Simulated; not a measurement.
# TiHO+ (triplet): B2PLYP, RPA-PBE over vertical gaps between states and displaced geometries, def2-SVP

Aim: run TiHO+ (triplet) with these functionals over vertical gaps between states and displaced geometries, and hold them against the top wave-function level at the same points.

Method: def2-SVP, all electrons in the functionals, frozen cores in the correlation of double hybrids and RPA; program: unnamed code, Gaussian basis.

Plan: B2PLYP, RPA-PBE, at charge 1, triplet; charge 1, singlet; charge 1, quintet; displaced geometry v1; displaced geometry v2.

23 further runs of the same task are left out: 7 for a known fault of the program, 6 that didn't finish, 10 set aside as unsound or not needed.

**1. The geometry**

The geometry is a PBE0/def2-TZVP stationary point (not a proven minimum).

3 atoms, charge 1, spin multiplicity 3.

Atoms are counted from 1 here; the program's logs count them from 0.

Bond lengths: Ti1–O2 1.725 Å, O2–H3 0.963 Å. Angles: Ti1–O2–H3 180.0°.

No dispersion term is added.

The geometry shown and the zero of energy belong to the point charge 1, triplet. The yardstick, UCCSD(T), and other wave-function levels (R restricted, U unrestricted, valence and pair active spaces) come from earlier runs.

**2. B2PLYP, charge 1, triplet**

The input, in.yaml:

```yaml
crystal:
  periodic: [false, false, false]
  atoms:
    - {symbol: Ti, position_ang: [0.000000, 0.000000, 1.470824]}
    - {symbol: O, position_ang: [0.000000, 0.000000, -0.253684]}
    - {symbol: H, position_ang: [0.000000, 0.000000, -1.217140]}
basis:
  gaussian: {orbitals: def2-SVP}
total_charge: 1
magnetization: {spin_polarized: true, initial_magnetization: 2}
hamiltonian: {xc: {name: B2PLYP}}
correlation: {electrons: outside_noble_gas}
```

Launch:

```sh
$ dft run in.yaml --threads 1 --pin off --events-out ev --progress --plain --max-ram 2393MiB
```

What it wrote:

```text
Functional definition: B2PLYP
  name "B2PLYP"
  cite "Grimme, J. Chem. Phys. 124, 034108 (2006) doi:10.1063/1.2148954"
  cite "Becke, Phys. Rev. A 38, 3098 (1988) doi:10.1103/PhysRevA.38.3098"
  cite "Lee, Yang & Parr, Phys. Rev. B 37, 785 (1988) doi:10.1103/PhysRevB.37.785"
  parameter a = 0.53
  parameter c = 0.27
  exchange = (1 - a)*b88_x + a*exact_x
  correlation = (1 - c)*lyp_c + c*(mp2_os + mp2_ss)
531 factors; integrals over basis functions are off by at most 1.4e-3 eV
mean field evaluation 1: about -25137.8142 eV, gradient 6.6e1 eV
mean field evaluation 2: about -25137.8915 eV, gradient 6.6e1 eV
mean field evaluation 4: about -25151.1485 eV, gradient 2.0e1 eV
mean field evaluation 8: about -25154.4561 eV, gradient 1.6e0 eV
mean field evaluation 16: about -25155.4736 eV, gradient 3.4e-2 eV
mean field evaluation 32: about -25155.6605 eV, gradient 1.7e-6 eV
mean field evaluation 64: about -25155.6794 eV, gradient 7.8e-2 eV
mean field evaluation 96: about -25155.6780 eV, gradient 7.1e-2 eV
mean field evaluation 128: about -25036.6805 eV, gradient 9.2e1 eV
mean field -25155.67956463 eV, -924.4541728680 hartree, gradient 1.2e-6 eV, S^2 2.007014; 9 other end points of the search recorded, 0 dependent functions left out
10 core orbitals not correlated: weight in the atoms' cores, before any rotation towards them, 0.987 or more for the frozen orbitals, at most 0.009 for the correlated occupied ones
reference -25155.67970234 eV, -924.4541779287 hartree; 6, 4 occupied and 34, 36 virtual orbitals, 531 factors
second order -8.25706913 eV of doubles, -0.00000000 eV of singles
Total energy: -25157.90911100 eV, -924.5361071860 hartree
```

Wall time 24 s (1 thread of Arm Neoverse V2, shared host).

From the report: ⟨S²⟩ of the determinant 2.007 (pure triplet: 2.00).

**3. B2PLYP, charge 1, singlet**

in.yaml, as its differences from that of step 2:

```diff
@@ -9,3 +9,3 @@
 total_charge: 1
-magnetization: {spin_polarized: true, initial_magnetization: 2}
+magnetization: {spin_polarized: true, initial_magnetization: 0}
 hamiltonian: {xc: {name: B2PLYP}}
```

Same command.

What it wrote:

```text
Functional definition: B2PLYP
  name "B2PLYP"
  cite "Grimme, J. Chem. Phys. 124, 034108 (2006) doi:10.1063/1.2148954"
  cite "Becke, Phys. Rev. A 38, 3098 (1988) doi:10.1103/PhysRevA.38.3098"
  cite "Lee, Yang & Parr, Phys. Rev. B 37, 785 (1988) doi:10.1103/PhysRevB.37.785"
  parameter a = 0.53
  parameter c = 0.27
  exchange = (1 - a)*b88_x + a*exact_x
  correlation = (1 - c)*lyp_c + c*(mp2_os + mp2_ss)
531 factors; integrals over basis functions are off by at most 1.4e-3 eV
mean field evaluation 1: about -25135.9254 eV, gradient 6.6e1 eV
mean field evaluation 2: about -25135.9834 eV, gradient 6.6e1 eV
mean field evaluation 4: about -25149.1615 eV, gradient 2.5e1 eV
mean field evaluation 8: about -25153.2416 eV, gradient 6.4e-1 eV
mean field evaluation 16: about -25154.1127 eV, gradient 5.4e0 eV
mean field evaluation 32: about -25155.2324 eV, gradient 6.2e-3 eV
mean field evaluation 64: about -25155.2643 eV, gradient 1.4e-3 eV
mean field evaluation 96: about -25155.2321 eV, gradient 8.0e-2 eV
mean field evaluation 128: about -25045.0118 eV, gradient 8.3e1 eV
mean field evaluation 160: about -25155.2643 eV, gradient 2.2e-2 eV
mean field evaluation 192: about -25155.1857 eV, gradient 6.4e-1 eV
mean field -25155.26432835 eV, -924.4389132163 hartree, gradient 1.8e-10 eV, S^2 1.001592; 15 other end points of the search recorded, 0 dependent functions left out
10 core orbitals not correlated: weight in the atoms' cores, before any rotation towards them, 0.990 or more for the frozen orbitals, at most 0.008 for the correlated occupied ones
reference -25155.26445657 eV, -924.4389179284 hartree; 5, 5 occupied and 35, 35 virtual orbitals, 531 factors
second order -8.04350182 eV of doubles, -0.00000000 eV of singles
Total energy: -25157.43620206 eV, -924.5187281031 hartree
```

Wall time 40 s (1 thread of Arm Neoverse V2, shared host).

From the report: ⟨S²⟩ of the determinant 1.002 (pure singlet: 0.00). The determinant is far from a pure spin state, so its energy mixes those of several spin states (harmless only where they are near-degenerate, as at dissociation).

From charge 1, triplet: +45.6 kJ/mol.

**4. B2PLYP, charge 1, quintet**

in.yaml, as its differences from that of step 3:

```diff
@@ -9,3 +9,3 @@
 total_charge: 1
-magnetization: {spin_polarized: true, initial_magnetization: 0}
+magnetization: {spin_polarized: true, initial_magnetization: 4}
 hamiltonian: {xc: {name: B2PLYP}}
```

Same command.

What it wrote:

```text
Functional definition: B2PLYP
  name "B2PLYP"
  cite "Grimme, J. Chem. Phys. 124, 034108 (2006) doi:10.1063/1.2148954"
  cite "Becke, Phys. Rev. A 38, 3098 (1988) doi:10.1103/PhysRevA.38.3098"
  cite "Lee, Yang & Parr, Phys. Rev. B 37, 785 (1988) doi:10.1103/PhysRevB.37.785"
  parameter a = 0.53
  parameter c = 0.27
  exchange = (1 - a)*b88_x + a*exact_x
  correlation = (1 - c)*lyp_c + c*(mp2_os + mp2_ss)
531 factors; integrals over basis functions are off by at most 1.4e-3 eV
mean field evaluation 1: about -25144.7505 eV, gradient 3.8e1 eV
mean field evaluation 2: about -25144.8471 eV, gradient 3.7e1 eV
mean field evaluation 4: about -25150.3162 eV, gradient 2.0e0 eV
mean field evaluation 8: about -25150.3807 eV, gradient 4.0e-1 eV
mean field evaluation 16: about -25150.3919 eV, gradient 4.7e-2 eV
mean field evaluation 32: about -25150.3933 eV, gradient 1.1e-5 eV
mean field evaluation 64: about -25151.2010 eV, gradient 2.1e-6 eV
mean field evaluation 96: about -25151.1966 eV, gradient 9.9e-2 eV
mean field evaluation 128: about -25151.1897 eV, gradient 1.0e0 eV
mean field -25151.20102948 eV, -924.2895897370 hartree, gradient 1.9e-9 eV, S^2 6.003483; 10 other end points of the search recorded, 0 dependent functions left out
10 core orbitals not correlated: weight in the atoms' cores, before any rotation towards them, 0.966 or more for the frozen orbitals, at most 0.026 for the correlated occupied ones
reference -25151.20114462 eV, -924.2895939684 hartree; 7, 3 occupied and 33, 37 virtual orbitals, 531 factors
second order -5.52540394 eV of doubles, -0.00000000 eV of singles
Total energy: -25152.69300369 eV, -924.3444187778 hartree
```

It took 40 s on 1 thread of Arm Neoverse V2, shared host.

From the report: ⟨S²⟩ of the determinant 6.003 (pure quintet: 6.00).

From charge 1, triplet: +503.3 kJ/mol.

**5. B2PLYP, displaced geometry v1**

The input, in.yaml:

```yaml
crystal:
  periodic: [false, false, false]
  atoms:
    - {symbol: Ti, position_ang: [-0.015433, -0.009008, 1.492464]}
    - {symbol: O, position_ang: [-0.016266, -0.025151, -0.243197]}
    - {symbol: H, position_ang: [0.031698, 0.034159, -1.249267]}
basis:
  gaussian: {orbitals: def2-SVP}
total_charge: 1
magnetization: {spin_polarized: true, initial_magnetization: 2}
hamiltonian: {xc: {name: B2PLYP}}
correlation: {electrons: outside_noble_gas}
```

Launched as before.

What it wrote:

```text
Functional definition: B2PLYP
  name "B2PLYP"
  cite "Grimme, J. Chem. Phys. 124, 034108 (2006) doi:10.1063/1.2148954"
  cite "Becke, Phys. Rev. A 38, 3098 (1988) doi:10.1103/PhysRevA.38.3098"
  cite "Lee, Yang & Parr, Phys. Rev. B 37, 785 (1988) doi:10.1103/PhysRevB.37.785"
  parameter a = 0.53
  parameter c = 0.27
  exchange = (1 - a)*b88_x + a*exact_x
  correlation = (1 - c)*lyp_c + c*(mp2_os + mp2_ss)
531 factors; integrals over basis functions are off by at most 1.3e-3 eV
mean field evaluation 1: about -25137.5638 eV, gradient 6.6e1 eV
mean field evaluation 2: about -25137.6392 eV, gradient 6.6e1 eV
mean field evaluation 4: about -25151.0013 eV, gradient 2.0e1 eV
mean field evaluation 8: about -25154.4090 eV, gradient 1.6e0 eV
mean field evaluation 16: about -25155.4509 eV, gradient 3.7e-1 eV
mean field evaluation 32: about -25155.6268 eV, gradient 2.0e-1 eV
mean field evaluation 64: about -25155.3609 eV, gradient 7.2e-1 eV
mean field evaluation 96: about -25155.6264 eV, gradient 2.0e-1 eV
mean field evaluation 128: about -25155.6266 eV, gradient 5.0e-6 eV
mean field evaluation 160: about -25035.4650 eV, gradient 9.0e1 eV
mean field -25155.62656372 eV, -924.4522251207 hartree, gradient 2.3e-11 eV, S^2 2.007246; 7 other end points of the search recorded, 0 dependent functions left out
10 core orbitals not correlated: weight in the atoms' cores, before any rotation towards them, 0.988 or more for the frozen orbitals, at most 0.009 for the correlated occupied ones
reference -25155.62670355 eV, -924.4522302594 hartree; 6, 4 occupied and 34, 36 virtual orbitals, 531 factors
second order -8.33284150 eV of doubles, -0.00000000 eV of singles
Total energy: -25157.87657076 eV, -924.5349113542 hartree
```

Wall time 93 s (1 thread of Arm Neoverse V2, shared host).

From the report: ⟨S²⟩ of the determinant 2.007 (pure triplet: 2.00).

From charge 1, triplet: +3.1 kJ/mol.

**6. B2PLYP, displaced geometry v2**

The input, in.yaml:

```yaml
crystal:
  periodic: [false, false, false]
  atoms:
    - {symbol: Ti, position_ang: [0.084376, 0.005225, 1.465822]}
    - {symbol: O, position_ang: [-0.080498, 0.013599, -0.247093]}
    - {symbol: H, position_ang: [-0.003878, -0.018825, -1.218729]}
basis:
  gaussian: {orbitals: def2-SVP}
total_charge: 1
magnetization: {spin_polarized: true, initial_magnetization: 2}
hamiltonian: {xc: {name: B2PLYP}}
correlation: {electrons: outside_noble_gas}
```

Launched as before.

What it wrote:

```text
Functional definition: B2PLYP
  name "B2PLYP"
  cite "Grimme, J. Chem. Phys. 124, 034108 (2006) doi:10.1063/1.2148954"
  cite "Becke, Phys. Rev. A 38, 3098 (1988) doi:10.1103/PhysRevA.38.3098"
  cite "Lee, Yang & Parr, Phys. Rev. B 37, 785 (1988) doi:10.1103/PhysRevB.37.785"
  parameter a = 0.53
  parameter c = 0.27
  exchange = (1 - a)*b88_x + a*exact_x
  correlation = (1 - c)*lyp_c + c*(mp2_os + mp2_ss)
531 factors; integrals over basis functions are off by at most 1.3e-3 eV
mean field evaluation 1: about -25137.7144 eV, gradient 6.6e1 eV
mean field evaluation 2: about -25137.7913 eV, gradient 6.6e1 eV
mean field evaluation 4: about -25151.1539 eV, gradient 2.0e1 eV
mean field evaluation 8: about -25154.4368 eV, gradient 1.6e0 eV
mean field evaluation 16: about -25155.5051 eV, gradient 7.6e-1 eV
mean field evaluation 32: about -25155.6673 eV, gradient 9.6e-3 eV
mean field evaluation 64: about -25155.6455 eV, gradient 2.9e0 eV
mean field evaluation 96: about -25155.5972 eV, gradient 3.2e0 eV
mean field evaluation 128: about -25046.4257 eV, gradient 8.3e1 eV
mean field -25155.66754236 eV, -924.4537310578 hartree, gradient 2.7e-10 eV, S^2 2.006789; 7 other end points of the search recorded, 0 dependent functions left out
10 core orbitals not correlated: weight in the atoms' cores, before any rotation towards them, 0.987 or more for the frozen orbitals, at most 0.010 for the correlated occupied ones
reference -25155.66767977 eV, -924.4537361076 hartree; 6, 4 occupied and 34, 36 virtual orbitals, 531 factors
second order -8.26255085 eV of doubles, -0.00000000 eV of singles
Total energy: -25157.89856850 eV, -924.5357197563 hartree
```

Wall time 60 s (1 thread of Arm Neoverse V2, shared host).

From the report: ⟨S²⟩ of the determinant 2.007 (pure triplet: 2.00).

From charge 1, triplet: +1.0 kJ/mol.

**7. RPA-PBE, charge 1, triplet**

The input, in.yaml:

```yaml
crystal:
  periodic: [false, false, false]
  atoms:
    - {symbol: Ti, position_ang: [0.000000, 0.000000, 1.470824]}
    - {symbol: O, position_ang: [0.000000, 0.000000, -0.253684]}
    - {symbol: H, position_ang: [0.000000, 0.000000, -1.217140]}
basis:
  gaussian: {orbitals: def2-SVP}
total_charge: 1
magnetization: {spin_polarized: true, initial_magnetization: 2}
hamiltonian: {xc: {name: PBE}}
correlation: {method: rpa, electrons: outside_noble_gas}
```

The command is unchanged.

What it wrote:

```text
Functional definition: PBE
  name "PBE"
  cite "Perdew, Burke & Ernzerhof, Phys. Rev. Lett. 77, 3865 (1996) doi:10.1103/PhysRevLett.77.3865"
  parent pbe
  parameter kappa = 0.804
  parameter beta = 0.06672455060314922
  exchange = pbe_x(kappa = kappa, mu = beta*pi^2/3)
  correlation = pbe_c(beta = beta)
531 factors; integrals over basis functions are off by at most 1.4e-3 eV
mean field evaluation 1: about -25131.8334 eV, gradient 8.1e1 eV
mean field evaluation 2: about -25131.8274 eV, gradient 8.1e1 eV
mean field evaluation 4: about -25116.2832 eV, gradient 6.2e1 eV
mean field evaluation 8: about -25156.4866 eV, gradient 3.0e-1 eV
mean field evaluation 16: about -25157.7272 eV, gradient 7.1e0 eV
mean field evaluation 32: about -25156.4829 eV, gradient 3.0e-1 eV
mean field evaluation 64: about -25158.2048 eV, gradient 1.1e-1 eV
mean field evaluation 96: about -25158.2064 eV, gradient 5.4e-2 eV
mean field evaluation 128: about -25158.2039 eV, gradient 7.1e-1 eV
mean field evaluation 160: about -25157.8281 eV, gradient 1.2e0 eV
mean field evaluation 192: about -25157.9499 eV, gradient 6.3e-2 eV
mean field evaluation 224: about -25158.1971 eV, gradient 6.6e-1 eV
mean field evaluation 256: about -25158.2040 eV, gradient 7.1e-1 eV
mean field evaluation 288: about -25158.1898 eV, gradient 1.2e0 eV
mean field -25158.20702154 eV, -924.5470551964 hartree, gradient 2.7e-6 eV, S^2 2.009323; 20 other end points of the search recorded, 0 dependent functions left out
10 core orbitals not correlated: weight in the atoms' cores, before any rotation towards them, 0.991 or more for the frozen orbitals, at most 0.006 for the correlated occupied ones
reference -25128.26116182 eV, -923.4465651498 hartree; 6, 4 occupied and 34, 36 virtual orbitals, 531 factors
Total energy: -25139.50838440 eV, -923.8598929558 hartree
```

Wall time 36 s (1 thread of Arm Neoverse V2, shared host).

From the report: ⟨S²⟩ of the determinant 2.009 (pure triplet: 2.00).

**8. RPA-PBE, charge 1, singlet**

in.yaml, as its differences from that of step 7:

```diff
@@ -9,3 +9,3 @@
 total_charge: 1
-magnetization: {spin_polarized: true, initial_magnetization: 2}
+magnetization: {spin_polarized: true, initial_magnetization: 0}
 hamiltonian: {xc: {name: PBE}}
```

The command is unchanged.

What it wrote:

```text
Functional definition: PBE
  name "PBE"
  cite "Perdew, Burke & Ernzerhof, Phys. Rev. Lett. 77, 3865 (1996) doi:10.1103/PhysRevLett.77.3865"
  parent pbe
  parameter kappa = 0.804
  parameter beta = 0.06672455060314922
  exchange = pbe_x(kappa = kappa, mu = beta*pi^2/3)
  correlation = pbe_c(beta = beta)
531 factors; integrals over basis functions are off by at most 1.4e-3 eV
mean field evaluation 1: about -25129.6603 eV, gradient 8.1e1 eV
mean field evaluation 2: about -25129.6498 eV, gradient 8.1e1 eV
mean field evaluation 4: about -25104.1639 eV, gradient 7.0e1 eV
mean field evaluation 8: about -25155.1527 eV, gradient 4.8e-1 eV
mean field evaluation 16: about -25156.9344 eV, gradient 3.2e-1 eV
mean field evaluation 32: about -25129.6603 eV, gradient 8.1e1 eV
mean field evaluation 64: about -25156.9927 eV, gradient 1.1e1 eV
mean field evaluation 96: about -25157.6208 eV, gradient 4.7e0 eV
mean field evaluation 128: about -25157.8158 eV, gradient 1.1e0 eV
mean field evaluation 160: about -25157.0607 eV, gradient 8.2e-1 eV
mean field evaluation 192: about -25157.0195 eV, gradient 8.5e-1 eV
mean field evaluation 224: about -25155.4137 eV, gradient 1.8e0 eV
mean field evaluation 256: about -25155.8227 eV, gradient 8.7e0 eV
mean field evaluation 288: about -25157.8349 eV, gradient 8.5e-2 eV
mean field evaluation 320: about -25156.9631 eV, gradient 1.5e0 eV
mean field evaluation 352: about -25157.8363 eV, gradient 1.6e-7 eV
mean field -25157.83633593 eV, -924.5334327516 hartree, gradient 1.6e-7 eV, S^2 0.984418; 22 other end points of the search recorded, 0 dependent functions left out
10 core orbitals not correlated: weight in the atoms' cores, before any rotation towards them, 0.992 or more for the frozen orbitals, at most 0.005 for the correlated occupied ones
reference -25127.57418589 eV, -923.4213192498 hartree; 5, 5 occupied and 35, 35 virtual orbitals, 531 factors
Total energy: -25139.03984660 eV, -923.8426745093 hartree
```

Wall time 38 s (1 thread of Arm Neoverse V2, shared host).

From the report: ⟨S²⟩ of the determinant 0.984 (pure singlet: 0.00). The determinant is far from a pure spin state, so its energy mixes those of several spin states (harmless only where they are near-degenerate, as at dissociation).

From charge 1, triplet: +45.2 kJ/mol.

**9. RPA-PBE, charge 1, quintet**

in.yaml, as its differences from that of step 8:

```diff
@@ -9,3 +9,3 @@
 total_charge: 1
-magnetization: {spin_polarized: true, initial_magnetization: 0}
+magnetization: {spin_polarized: true, initial_magnetization: 4}
 hamiltonian: {xc: {name: PBE}}
```

Same command.

What it wrote:

```text
Functional definition: PBE
  name "PBE"
  cite "Perdew, Burke & Ernzerhof, Phys. Rev. Lett. 77, 3865 (1996) doi:10.1103/PhysRevLett.77.3865"
  parent pbe
  parameter kappa = 0.804
  parameter beta = 0.06672455060314922
  exchange = pbe_x(kappa = kappa, mu = beta*pi^2/3)
  correlation = pbe_c(beta = beta)
531 factors; integrals over basis functions are off by at most 1.4e-3 eV
mean field evaluation 1: about -25139.2124 eV, gradient 5.3e1 eV
mean field evaluation 2: about -25139.2041 eV, gradient 5.3e1 eV
mean field evaluation 4: about -25151.7323 eV, gradient 9.8e0 eV
mean field evaluation 8: about -25152.6045 eV, gradient 3.0e-1 eV
mean field evaluation 16: about -25152.6026 eV, gradient 1.1e-3 eV
mean field evaluation 32: about -25152.7007 eV, gradient 2.0e-2 eV
mean field evaluation 64: about -25151.6256 eV, gradient 1.1e1 eV
mean field evaluation 96: about -25152.4284 eV, gradient 2.7e0 eV
mean field evaluation 128: about -25152.4591 eV, gradient 4.1e-3 eV
mean field evaluation 160: about -25152.7007 eV, gradient 2.5e-2 eV
mean field evaluation 192: about -25152.7002 eV, gradient 1.5e-1 eV
mean field evaluation 224: about -25152.7009 eV, gradient 8.8e-4 eV
mean field evaluation 256: about -25152.7011 eV, gradient 2.1e-2 eV
mean field evaluation 288: about -25152.4320 eV, gradient 3.4e0 eV
mean field -25152.70088326 eV, -924.3447083468 hartree, gradient 2.4e-6 eV, S^2 6.001671; 18 other end points of the search recorded, 0 dependent functions left out
10 core orbitals not correlated: weight in the atoms' cores, before any rotation towards them, 0.972 or more for the frozen orbitals, at most 0.020 for the correlated occupied ones
reference -25125.46863240 eV, -923.3439415864 hartree; 7, 3 occupied and 33, 37 virtual orbitals, 531 factors
Total energy: -25134.41340163 eV, -923.6726557925 hartree
```

Wall time 51 s (1 thread of Arm Neoverse V2, shared host).

From the report: ⟨S²⟩ of the determinant 6.002 (pure quintet: 6.00).

From charge 1, triplet: +491.6 kJ/mol.

[end of part 1 of 2]
